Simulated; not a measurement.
# Te3As2 (Kalgoorlieite): the cost of one run

Program: an electronic-structure code. Level of theory: DFT PBE, scalar-relativistic, plane waves, PAW. These are calculated values, not measurements.

## (1) The structure to begin with

Symmetry: C2/m, No. 12, monoclinic system. Conventional cell: a = 15.005 Å, b = 4.070 Å, c = 10.148 Å, α = 90.00°, β = 95.73°, γ = 90.00°. Te (site symmetry m) has 3 As at 2.77 to 2.99 Å as nearest neighbours. Te (site symmetry m) is surrounded by 3 As at 2.66 to 2.98 Å. Around Te (site symmetry m) lie 3 As at 2.80 to 2.84 Å. Around As (site symmetry m) lie 6 Te at 2.80 to 2.99 Å. As (site symmetry m) has 3 Te at 2.66 to 2.77 Å as nearest neighbours.

As a file:

```
CELL_PARAMETERS angstrom
7.50248 -2.03492 -0.03378
7.50248 2.03492 -0.03378
-0.96731 0.00000 10.10184
ATOMIC_POSITIONS crystal
Te 0.04239 0.04239 0.28680
Te 0.95761 0.95761 0.71320
Te 0.78203 0.78203 0.33543
Te 0.21797 0.21797 0.66457
Te 0.36964 0.36964 0.03087
Te 0.63036 0.63036 0.96913
As 0.20572 0.20572 0.14069
As 0.79428 0.79428 0.85931
As 0.62545 0.62545 0.43793
As 0.37455 0.37455 0.56207
```

It is the result of an earlier relaxation at this level (volume 30.83 Å³/atom; gap on the mesh: 0.47 eV).

## (2) Band edges anywhere in the zone

input.yaml reads:

```yaml
crystal:
  lattice:
    - [7.5024834096, -2.034924318, -0.0337763679]
    - [7.5024834096, 2.034924318, -0.0337763679]
    - [-0.9673103671, 0.0, 10.1018445126]
  atoms:
    - { symbol: Te, position: [0.0423932969, 0.0423932969, 0.2867974112] }
    - { symbol: Te, position: [0.9576067031, 0.9576067031, 0.7132025888] }
    - { symbol: Te, position: [0.7820308423, 0.7820308423, 0.3354293234] }
    - { symbol: Te, position: [0.2179691577, 0.2179691577, 0.6645706766] }
    - { symbol: Te, position: [0.3696364763, 0.3696364763, 0.0308660199] }
    - { symbol: Te, position: [0.6303635237, 0.6303635237, 0.9691339801] }
    - { symbol: As, position: [0.2057190876, 0.2057190876, 0.1406891544] }
    - { symbol: As, position: [0.7942809124, 0.7942809124, 0.8593108456] }
    - { symbol: As, position: [0.6254532052, 0.6254532052, 0.4379307671] }
    - { symbol: As, position: [0.3745467948, 0.3745467948, 0.5620692329] }
basis:
  ecutwfc: 420
kpoints:
  mp_grid: { grid: [10, 10, 4] }
  band_path: { path: [VBM, CBM], npoints: 2 }
hamiltonian:
  xc: pbe
scf:
  occupations: { method: gaussian, width: 0.02 }
output:
  forces: false
  stress: false
  eigenvalues: true
checkpoint:
  read: start.run
  write: ck
  compress: false
  write_wavefunctions: false
  write_every: 100000
```

Launch:

```
dft run input.yaml --threads 8 --pin off --max-ram 22528MiB --backend cpu --events-out ev --progress --plain --runs-dir out
```

Q: Estimate wall time and peak memory on 8 threads of Intel Xeon Platinum 8488C (Sapphire Rapids), shared host.

About 52 s, with a peak of 2.9 GiB.
